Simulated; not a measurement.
# CrAgO2: relaxation and properties, part 3 of 4

This session takes CrAgO2 and sets out to find the equilibrium cell, compute bands, density of states and charges and get the carriers' masses.

DFT PBE+U, scalar-relativistic, plane waves, PAW. Earlier steps stand in the parts before.

## Step 4: Electronic structure at the relaxed geometry

input.yaml reads:

```yaml
crystal:
  lattice:
    - [1.5253666006, 0.8806708175, 6.2025673627]
    - [-1.5253666006, 0.8806708175, 6.2025673627]
    - [0.0, -1.761341635, 6.2025673627]
  atoms:
    - { symbol: Cr, position: [0.5, 0.5, 0.5], spin: 2.78 }
    - { symbol: Ag, position: [0.0, 0.0, 0.0] }
    - { symbol: O, position: [0.1133172203, 0.1133172203, 0.1133172203] }
    - { symbol: O, position: [0.8866827797, 0.8866827797, 0.8866827797] }
basis:
  ecutwfc: 420
kpoints:
  mp_grid: { grid: [12, 12, 12] }
  band_path:
    path:
      - [[0.0, 0.0, 0.0], [0.5, 0.5, 0.5], [0.81989353, 0.18010647, 0.5]]
      - [[0.5, -0.18010647, 0.18010647], [0.5, 0.0, 0.0], [0.0, 0.0, 0.0], [0.34005324, -0.34005324, 0.0]]
      - [[0.65994676, 0.0, 0.34005324], [0.5, 0.0, 0.5], [0.0, 0.0, 0.0]]
    npoints: 14
hamiltonian:
  xc: pbe
  hubbard: { sites: [{ species: Cr, l: d, u_eff: 3.7 }] }
scf:
  occupations: { method: gaussian, width: 0.02 }
  n_extra_bands: 10
output:
  forces: true
  stress: true
  eigenvalues: true
  populations: true
  dos: { projected: true, de: 0.02, nscf_kmesh: { grid: [18, 18, 18] } }
  bader: true
  write_density: true
  write_potential: true
  elf: true
  volumetric_format: npy
magnetization:
  spin_polarized: true
checkpoint:
  read: start.run
  write: ck
  compress: false
  write_wavefunctions: false
  write_every: 100000
```

Launch:

```
> dft run input.yaml --threads 1 --pin off --max-ram 2560MiB --backend cpu --events-out ev --progress --plain --runs-dir out
```

The log of the run:

```text
Warning: checkpoint.read: spin seed differs: saved 3f46031cd4cd…, current eca084e4620a…; the loaded state replaces the seed-built initial guess (but the starting_ns of a DFT+U solve that opens without the state's occupation matrices), so the run may converge into the producing seed's basin, or, where the symmetry group that follows from this deck's starting moments and starting_ns does not hold the saved magnetisation, lose that magnetisation at its first build. Where atoms have moved since the state was saved, this difference can also decide whether moments are moved with them. A self-consistent run of this deck without the state starts from its starting moments and, under a DFT+U term, its starting_ns
Warning: RAYON_NUM_THREADS=1 ignored (pool sized by the plan → 1); use --threads N
basis.fft_grid_basis auto: the FFT boxes are laid along the combinations [[1, -1, 0], [0, 1, 0], [0, -1, 1]] of the cell's own vectors, 3.051, 6.448 and 3.051 Å long. The dense box has 24×45×24 points. Along the cell's own vectors, as sized, it would have 45×45×45, 3.52 times as many. Of the 12 symmetry operations that the crystal satisfies within crystal.symmetry.tolerance (time reversal apart; of a slab, those that keep its plane) the dense box along the cell's own vectors carries 12, and the one as laid loses 8 of those. basis.fft_grid_basis: typed keeps the cell's own vectors: state it where this run's energies or levels are differenced outside the engine with another run's, or held beside a run that keeps those vectors. Those combinations have planes normal to reciprocal vector 3, as the cell's own vectors have. Each planar average written beside output.write_density, output.write_potential has a row for each plane of the box: 24. The volumetric files lie along those combinations, not along the cell's own vectors: a cube or XSF file states them, and fields.json those of NumPy files.
Cr: projections on atomic orbitals take those of the free atom [Ne] 3s2 3p6 3d5 4s1, of charge +0.00 (hamiltonian.pseudopotentials.projection_atoms); the dataset's partial waves leave at most 7.0e-7 of an orbital's norm unspanned inside its sphere
Ag: projections on atomic orbitals take those of the free atom [Ar 3d10] 4s2 4p6 4d10 5s1, of charge +0.00 (hamiltonian.pseudopotentials.projection_atoms); the dataset's partial waves leave at most 1.2e-5 of an orbital's norm unspanned inside its sphere
O: projections on atomic orbitals take those of the free atom [He] 2s2 2p4, of charge +0.00 (hamiltonian.pseudopotentials.projection_atoms); the dataset's partial waves leave at most 1.9e-8 of an orbital's norm unspanned inside its sphere
scf.n_extra_bands = 10 over 23 filled bands (N_el = 45.0): the run solves 33 bands
Engine: dft, aarch64-unknown-linux-gnu
Pseudopotentials: kind: paw
Pseudopotential: Cr, paw, valence charge 14, recommended cutoff 420 eV (normal), Cr.paw
Pseudopotential: Ag, paw, valence charge 19, recommended cutoff 420 eV (normal), Ag.paw
Pseudopotential: O, paw, valence charge 6, recommended cutoff 420 eV (normal), O.paw
Functional definition: PBE
  parameter kappa = 0.804
  parameter beta = 0.06672455060314922
  exchange = pbe_x(kappa = kappa, mu = beta*pi^2/3)
  correlation = pbe_c(beta = beta)
Crystal: 4 atoms, lattice volume = 49.993 Å³
Basis set: ecut = 420 eV, 957 PW (Γ), FFT grids on a1−a2, a2, −a2+a3, exchange–correlation on 48×90×48 points (8 copies of the dense FFT grid, shifted against one another)
Bands: 33, of which v1, the nominal top of the filled ones, is band 23 counted from 1 (22 counted from 0)
Symmetry: 12 space group operations
Space group: R-3m (ITA 166), of the structure as read, at distance tolerance 3.7e-5 Å
Magnetic group: BNS 166.97 (UNI 1327), of the structure as read, at distance tolerance 3.7e-5 Å
k-points: 189 of 1728
Non-local potential: Cr, projectors of the file, l = 0: 3, l = 1: 2, l = 2: 3, l = 3: 1
Non-local potential: Ag, projectors of the file, l = 0: 3, l = 1: 2, l = 2: 2, l = 3: 1
Non-local potential: O, projectors of the file, l = 0: 2, l = 1: 2, l = 2: 1
PAW form: soft (Blöchl's): semilocal exchange-correlation on the pseudo side does not see the compensation charge
PAW one-centre angular grid: Cr, 590 points (default); XC on 64 Gauss nodes
PAW one-centre angular grid: Ag, 590 points (default); XC on 64 Gauss nodes
PAW one-centre angular grid: O, 110 points (default); XC on 64 Gauss nodes
Initial density: read from a saved state, or passed on in memory by an earlier SCF of this step, an earlier step, the calling program or the single point that the run made first
Stability of the state it starts from, as read at its close in the collinear treatment: not read negative (Ritz values of 1 − χ₀K, real part plus size of imaginary part, from 0.60 to 0.98, by its mixing steps under the symmetry group of the SCF that read it); its run was given moments
Starting moments: Σ|m| = 2.78 μB on 1 of 4 sites; this step starts from the density that it was given
Initial wavefunctions: pseudopotential atomic-orbital guess
Functional: x = pbe(κ = 0.804, μ = 0.2195149727645171), c = pbe(β = 0.06672455060314922)
iter 1 solved again at ethr=2.44e-8 eV; its pass at ethr=3.10e-3 eV (dr2=1.10e-5 eV) is discarded
SCF iter   1: F=—  HF=-12101.517197 eV  |F-HF|=—  |Δ(HF+E_count)|=         —  Δρ=1.63e-7 (↑1.51e-7 ↓1.63e-7)  dr2=4.37e-11  dr2_m=7.32e-13  M=3.000 μB ∫|m|=3.249 μB  β_m=0.30  ethr=2.44e-8  ⟨swp⟩=3.0  Hψ=81459  notcnv=0
eigensolver tolerance schedule: the retry pair's looser diagonalisation over-reported the residual by 251602.40 of it (diagonalisation noise at an unbounded share of the residual, at the tolerance the schedule requests for it); recorded, not acted on — ethr = c·dr2/N_el stays at c = 1.0e-1
preconditioner: auto → none  [insulator: Δε(μ)=1.658 eV  Ē_g=13.781 eV  σ=0.020 eV  W_gap=1.00  n_scr=16 (ndim 8)  ℏωp=28.3 eV  f_vac=0.018  D(μ)=0.00/eV (n_scr^D=0)  ε∞_Penn≈5.2]
SCF iter   2: F=-12101.517197 eV  HF=-12101.517197 eV  |F-HF|=1.64e-11  |Δ(HF+E_count)|=   2.90e-9  Δρ=1.49e-7 (↑1.16e-7 ↓1.49e-7)  dr2=3.04e-11  dr2_m=4.36e-13  M=3.000 μB ∫|m|=3.249 μB  ethr=1.00e-12  ⟨swp⟩=7.3  Hψ=59091  notcnv=0
SCF 1 converged in 2 iterations: F = -12101.517197 eV  dr2 = 3.04e-11
NSCF: frozen V_eff on 101 k-points
NSCF: frozen V_eff on 580 k-points
SCF converged after 2 iterations
Magnetization: 3.0000 μB (24.0000 up, 21.0000 down)
Absolute magnetization: 3.2519 μB (∫|ρ↑−ρ↓|, with the PAW one-centre terms)
Spin contamination: 0.0371 ħ² per cell (⟨S²⟩ above its minimum at these occupations)
Per-site moments (μB) at R_I (Å): [(2.530481504035651, 0.8340050943833635), (0.0013620611639761436, 0.8697863941775229), (-0.050497537750173876, 0.8340050943833635), (-0.050497537750173856, 0.834005094383364)]
Free energy (F): -12101.517197 eV
Harris-Foulkes:  -12101.517197 eV  (|F-HF|=1.64e-11)
Internal energy: -12101.517197 eV  (E = F + TS)
E sigma→0 (E₀):  -12101.517197 eV
Fermi energy:    12.073254 eV
--- Per-component energies (eV) ---
  E_band       = -547.284893
  E_kinetic    = 1214.997393
  E_local      = -4744.879731  (includes V_loc(G=0)·N_el)
  E_nonlocal   = 257.579098
  E_hartree    = 2024.239894
  E_xc         = -469.403529
  E_vxc        = -597.655906  (∫ρ·V_xc dr)
  E_hubbard    = 1.913338  (on-site DFT+U / exact-exchange correction)
  E_vhub       = -4.111686  (the Hubbard potential's part of the band-sum identity)
  E_paw        = -5413.854400  (= ΣΔE_a)
  E_vpaw       = -721.699344  (= ΣTr[D̂ρ^β])
  E_aug_tail   = 0.005362  (compensation charges beyond the density's cutoff)
  E_ewald      = -4972.114623
  E_smearing   = -0.000000  (= −TS)
  E_closure    = 0.000000  (closes the sum)
  Σ components = -12101.517197   (vs F -12101.517197, Δ=0.00e0)
--- Forces (eV/Å), atoms counted from 1 ---
  atom   1  Cr    -0.00000000     0.00000000     0.00000000
  atom   2  Ag     0.00000000    -0.00000000     0.00000000
  atom   3  O      0.00000000    -0.00000000    -0.00064590
  atom   4  O     -0.00000000     0.00000000     0.00064590
  max |Σ_I F_I| component: 4.63e-18 eV/Å
--- Stress (GPa, compression-positive) ---
        0.003796       0.000000       0.000000
        0.000000       0.003796      -0.000000
        0.000000      -0.000000      -0.004426
  P = ⅓ Tr σ = 0.0011 GPa (0.011 kbar)
--- Band table (eV; the first three rows and the last of 378) ---
  k-point 0 ↑: bands = ["-79.4979", "-61.3404", "-43.0150", "-42.9418", "-42.9418", "-32.6466", "-32.6104", "-32.6104", "-7.4599", "-5.9464", "4.1024", "6.4787", "6.4787", "6.6722", "7.9494", "7.9494", "8.5897", "8.5897", "8.6733", "9.3675", "9.3675", "9.7729", "9.7729", "9.8246", "13.2652", "15.0563", "15.0563", "17.6483", "19.8073", "22.9516", "27.8435", "28.3649", "28.3649"]
  k-point 1 ↑: bands = ["-79.4974", "-61.3387", "-43.0145", "-42.9461", "-42.9429", "-32.6451", "-32.6197", "-32.6125", "-7.3943", "-5.9503", "4.1961", "6.2814", "6.5475", "6.7758", "7.9055", "8.0197", "8.4423", "8.5692", "8.8658", "9.0715", "9.1244", "9.7850", "9.9078", "10.0318", "13.3907", "14.8541", "15.0217", "17.9426", "20.0050", "23.2180", "27.2138", "27.6237", "28.5513"]
  k-point 2 ↑: bands = ["-79.4963", "-61.3347", "-43.0132", "-42.9580", "-42.9460", "-32.6452", "-32.6407", "-32.6181", "-7.2108", "-5.9638", "4.4596", "5.8899", "6.7400", "6.9993", "7.7456", "8.0565", "8.1972", "8.4635", "8.7547", "8.7656", "9.2019", "9.8466", "10.0340", "10.3020", "13.6048", "14.5064", "14.9429", "18.6321", "20.5470", "23.9239", "25.3409", "26.3049", "28.1579"]
  k-point 188 ↓: bands = ["-79.4969", "-58.2223", "-43.0159", "-42.9417", "-42.9417", "-29.6011", "-29.6011", "-29.5065", "-7.3140", "-6.1577", "6.3441", "6.5665", "6.9335", "7.5712", "7.5712", "7.9617", "7.9617", "8.2143", "8.2143", "10.2720", "10.2720", "14.3977", "15.3145", "15.3145", "15.8093", "16.6929", "16.6929", "16.8668", "20.8887", "23.6422", "28.1487", "29.3339", "29.3339"]
Occupation matrices written to <dir>
--- Löwdin populations: 4 sites ---
  site symbol       q [e]    m [muB]
     0     Cr     12.6881     3.0098
     1     Ag     18.4673     0.0364
     2      O      6.8257    -0.0478
     3      O      6.8257    -0.0478
  spilling = 0.004291 (of n_electrons = 45.000000)
--- Bader charges: 4 sites ---
  site symbol  charge [e]  shift [e]    m [muB]
     0     Cr      1.8101     0.0007     2.9229
     1     Ag      0.4857     0.0004     0.0277
     2      O     -1.1479     0.0001     0.0247
     3      O     -1.1479     0.0001     0.0247
  estimated error of the sums over rays = 2.9e-4 e
```

It took 3.6 min on 1 thread of Arm Neoverse N1, shared host; peak memory 1.3 GiB.

start.run is the saved state of the run that this one goes on from.

Site by site:

| atom | moment in the atom's sphere (μB) | Löwdin electrons | Bader charge (e) | Bader volume (Å³) |
| --- | --- | --- | --- | --- |
| Cr1 | 2.53 | 12.69 | +1.81 | 8.2 |
| Ag2 | 0.00 | 18.47 | +0.49 | 18.8 |
| O3 | -0.05 | 6.83 | -1.15 | 11.5 |
| O4 | -0.05 | 6.83 | -1.15 | 11.5 |

The Löwdin counts miss 0.19 of the 45 electrons, which the atomic orbitals do not span, so they are no charges.

bands.tsv at the labelled points (eV, zero at the valence-band top; the bands nearest the gap):

```tsv
point	band 22 up	band 23 up	band 21 dn	band 24 up	band 25 up	band 22 dn	band 26 up	band 27 up
Γ	-1.47	-1.47	-1.56	-1.42	2.02	1.66	3.81	3.81
T	-0.90	-0.90	-0.97	-0.63	3.16	3.15	3.70	3.70
H2	-1.39	-0.96	-0.45	-0.05	3.16	4.33	3.18	5.73
H0	-1.39	-0.96	-0.45	-0.05	3.16	4.33	3.18	5.73
L	-1.73	-1.11	-0.27	-0.27	2.96	2.88	3.42	3.60
Γ	-1.47	-1.47	-1.56	-1.42	2.02	1.66	3.81	3.81
S0	-1.43	-0.91	-0.46	-0.07	3.16	4.32	3.16	6.01
S2	-1.43	-0.91	-0.46	-0.07	3.16	4.32	3.16	6.01
F	-1.68	-1.22	-0.48	-0.06	3.06	3.31	3.27	3.73
Γ	-1.47	-1.47	-1.56	-1.42	2.02	1.66	3.81	3.81
```

Highest filled and lowest empty level along the path:

```
distance (1/Å)  highest filled (eV)  lowest empty (eV)
          0.00                -1.42               1.66
          0.14                -1.12               1.92
          0.29                -0.79               2.52
          0.43                -0.65               3.06
          0.69                -0.51               2.99
          1.07                -0.63               2.23
          1.45                -0.28               2.50
          1.82                -0.05               3.16
          1.98                -0.15               3.11
          2.20                -0.24               3.10
          2.41                -0.26               3.01
          2.65                -0.32               2.88
          3.00                -0.96               2.57
          3.34                -0.92               2.07
          3.68                -1.40               1.68
          4.07                -1.05               1.87
          4.47                -0.63               2.34
          4.87                -0.31               2.79
          5.17                -0.07               3.16
          5.36                 0.00               3.18
          5.54                -0.02               3.12
          5.73                -0.06               3.07
          6.00                -0.25               2.29
          6.36                -0.75               1.82
          6.71                -1.03               2.00
          7.06                -1.42               1.66
```

States per cell in windows of 1 eV, from dos.tsv and pdos.tsv (zero at the valence-band top):

```
from  to  total  Cr 3d  Ag 4d  O 2p
  -7  -6   0.95   0.31   0.10  0.50
  -6  -5   2.30   0.35   0.48  1.36
  -5  -4   4.44   0.59   1.54  2.05
  -4  -3   5.73   0.59   2.89  2.08
  -3  -2   5.84   0.79   3.33  1.56
  -2  -1   3.71   1.02   0.81  1.67
  -1   0   2.00   0.45   0.56  0.80
   0   1   0.00   0.00   0.00  0.00
   1   2   0.09   0.03   0.01  0.01
   2   3   1.43   0.37   0.14  0.25
   3   4   2.23   1.15   0.04  0.54
   4   5   3.36   2.71   0.02  0.27
   5   6   1.92   1.30   0.01  0.36
   6   7   0.31   0.01   0.00  0.02
```

A further 20 or so states lie below the table's range.

Axes a, b and c in the maps are those of this run's conventional cell (a, b, c = 3.051, 3.051, 18.608 Å).

Density in a lattice plane of the grid's cell (edges 3.05 and 18.61 Å, at 0.000 of the third edge), which holds Cr and Ag and O.

Ten even steps from ' ' (0.03 e/Å³) to '@' (21.61 e/Å³):
```
            
::..      ..
            
            
            
            
            
            
            
@@--      --
            
            
            
            
            
            
            
::..      ..
            
@@--      --
```
Columns run along the first of these edges and rows up along the second, over one cell in 6 and 20 even steps from the bottom left corner. Atoms in the plane (fractional): Cr at (1.00, 0.50), Ag at (0.00, 0.00), O at (1.00, 0.11), O at (1.00, 0.89).

ELF in the same plane.

Ten even steps from '0' (0.01) to '9' (0.94):
```
111011
584048
761216
002320
002420
011211
112321
001110
314741
981018
314741
001110
112321
011211
002420
002320
761216
584048
111011
963136
```
Columns run along the first of these edges and rows up along the second, over one cell in 6 and 20 even steps from the bottom left corner. Atoms in the plane (fractional): Cr at (1.00, 0.50), Ag at (0.00, 0.00), O at (1.00, 0.11), O at (1.00, 0.89).

Both are smooth fields of the valence electrons: close to the nuclei they are not physical.

Spin density (up less down) in a lattice plane of the grid's cell (edges 3.05 and 18.61 Å, at 0.000 of the third edge), which holds Cr and Ag and O.

Values in e/Å³, 12 rows by 6 columns:
```
0.02 0.00 0.00 0.00 0.00 0.00
0.00 0.02 0.12 0.23 0.11 0.02
0.00 0.00 0.00 0.00 0.00 0.00
0.00 0.00 0.00 0.00 0.00 0.00
0.02 0.01 0.00 0.00 0.00 0.01
4.62 1.47 0.12 0.01 0.12 1.47
0.02 0.01 0.00 0.00 0.00 0.01
0.00 0.00 0.00 0.00 0.00 0.00
0.00 0.00 0.00 0.00 0.00 0.00
0.00 0.02 0.11 0.23 0.12 0.02
0.02 0.00 0.00 0.00 0.00 0.00
0.01 0.00 0.00 0.00 0.00 0.00
```
Columns run along the first of these edges and rows up along the second, over one cell in 6 and 12 even steps from the bottom left corner. Atoms in the plane (fractional): Cr at (1.00, 0.50), Ag at (0.00, 0.00), O at (1.00, 0.11), O at (1.00, 0.89).

Maxima of ELF outside the ion cores: 0.86 on the O–Cr line, 0.7 Å from O; 0.85 in the shell around O, 0.6 Å from O.

## Step 5: Seeking the band edges over the whole zone

input.yaml reads:

```yaml
crystal:
  lattice:
    - [1.5253666006, 0.8806708175, 6.2025673627]
    - [-1.5253666006, 0.8806708175, 6.2025673627]
    - [0.0, -1.761341635, 6.2025673627]
  atoms:
    - { symbol: Cr, position: [0.5, 0.5, 0.5], spin: 2.78 }
    - { symbol: Ag, position: [0.0, 0.0, 0.0] }
    - { symbol: O, position: [0.1133172203, 0.1133172203, 0.1133172203] }
    - { symbol: O, position: [0.8866827797, 0.8866827797, 0.8866827797] }
basis:
  ecutwfc: 420
kpoints:
  mp_grid: { grid: [12, 12, 12] }
  band_path: { path: [VBM, CBM], npoints: 2 }
hamiltonian:
  xc: pbe
  hubbard: { sites: [{ species: Cr, l: d, u_eff: 3.7 }] }
scf:
  occupations: { method: gaussian, width: 0.02 }
output:
  forces: false
  stress: false
  eigenvalues: true
  populations: true
magnetization:
  spin_polarized: true
checkpoint:
  read: start.run
  write: ck
  compress: false
  write_wavefunctions: false
  write_every: 100000
```

Launch:

```
> dft run input.yaml --threads 1 --pin off --max-ram 2560MiB --backend cpu --events-out ev --progress --plain --runs-dir out
```

The log of the run (excerpt; [...] marks lines left out):

```text
Warning: checkpoint.read: basis.xc_grid differs: saved 2, current 1 (points along each axis for each point of the dense box; where the key is left out runs that use forces, runs that use the stress, dielectric runs by a finite field, finite-displacement phonons, runs of [...]
Warning: checkpoint.read: basis.fft_grid_basis: the saved state records [[1, -1, 0], [0, 1, 0], [0, -1, 1]]; without it this run's FFT boxes would lie on [[1, 0, -1], [0, 1, -1], [0, 0, 1]]; this run lays them on the saved basis, on which the saved density and orbitals are stored
Warning: RAYON_NUM_THREADS=1 ignored (pool sized by the plan → 1); use --threads N
[...]
Absolute magnetization: 3.2519 μB (∫|ρ↑−ρ↓|, with the PAW one-centre terms)
Spin contamination: 0.0371 ħ² per cell (⟨S²⟩ above its minimum at these occupations)
Per-site moments (μB) at R_I (Å): [(2.5304838016391296, 0.8340050943833635), (0.0013630351008177967, 0.8697863941775229), (-0.0504976871685056, 0.8340050943833635), (-0.05049768716850561, 0.834005094383364)]
Free energy (F): -12101.517380 eV
[...]
E sigma→0 (E₀):  -12101.517380 eV
Fermi energy:    12.073175 eV
[...]
--- Band table (eV; the first three rows and the last of 378) ---
[...]
Occupation matrices written to <dir>
--- Löwdin populations: 4 sites ---
  site symbol       q [e]    m [muB]
     0     Cr     12.6881     3.0098
     1     Ag     18.4673     0.0364
     2      O      6.8257    -0.0478
     3      O      6.8257    -0.0478
  spilling = 0.004291 (of n_electrons = 45.000000)
```

Run time: 68 s. Hardware: 1 thread of Arm Neoverse N1, shared host; peak memory 0.7 GiB.

(Continued in part 4 of 4.)
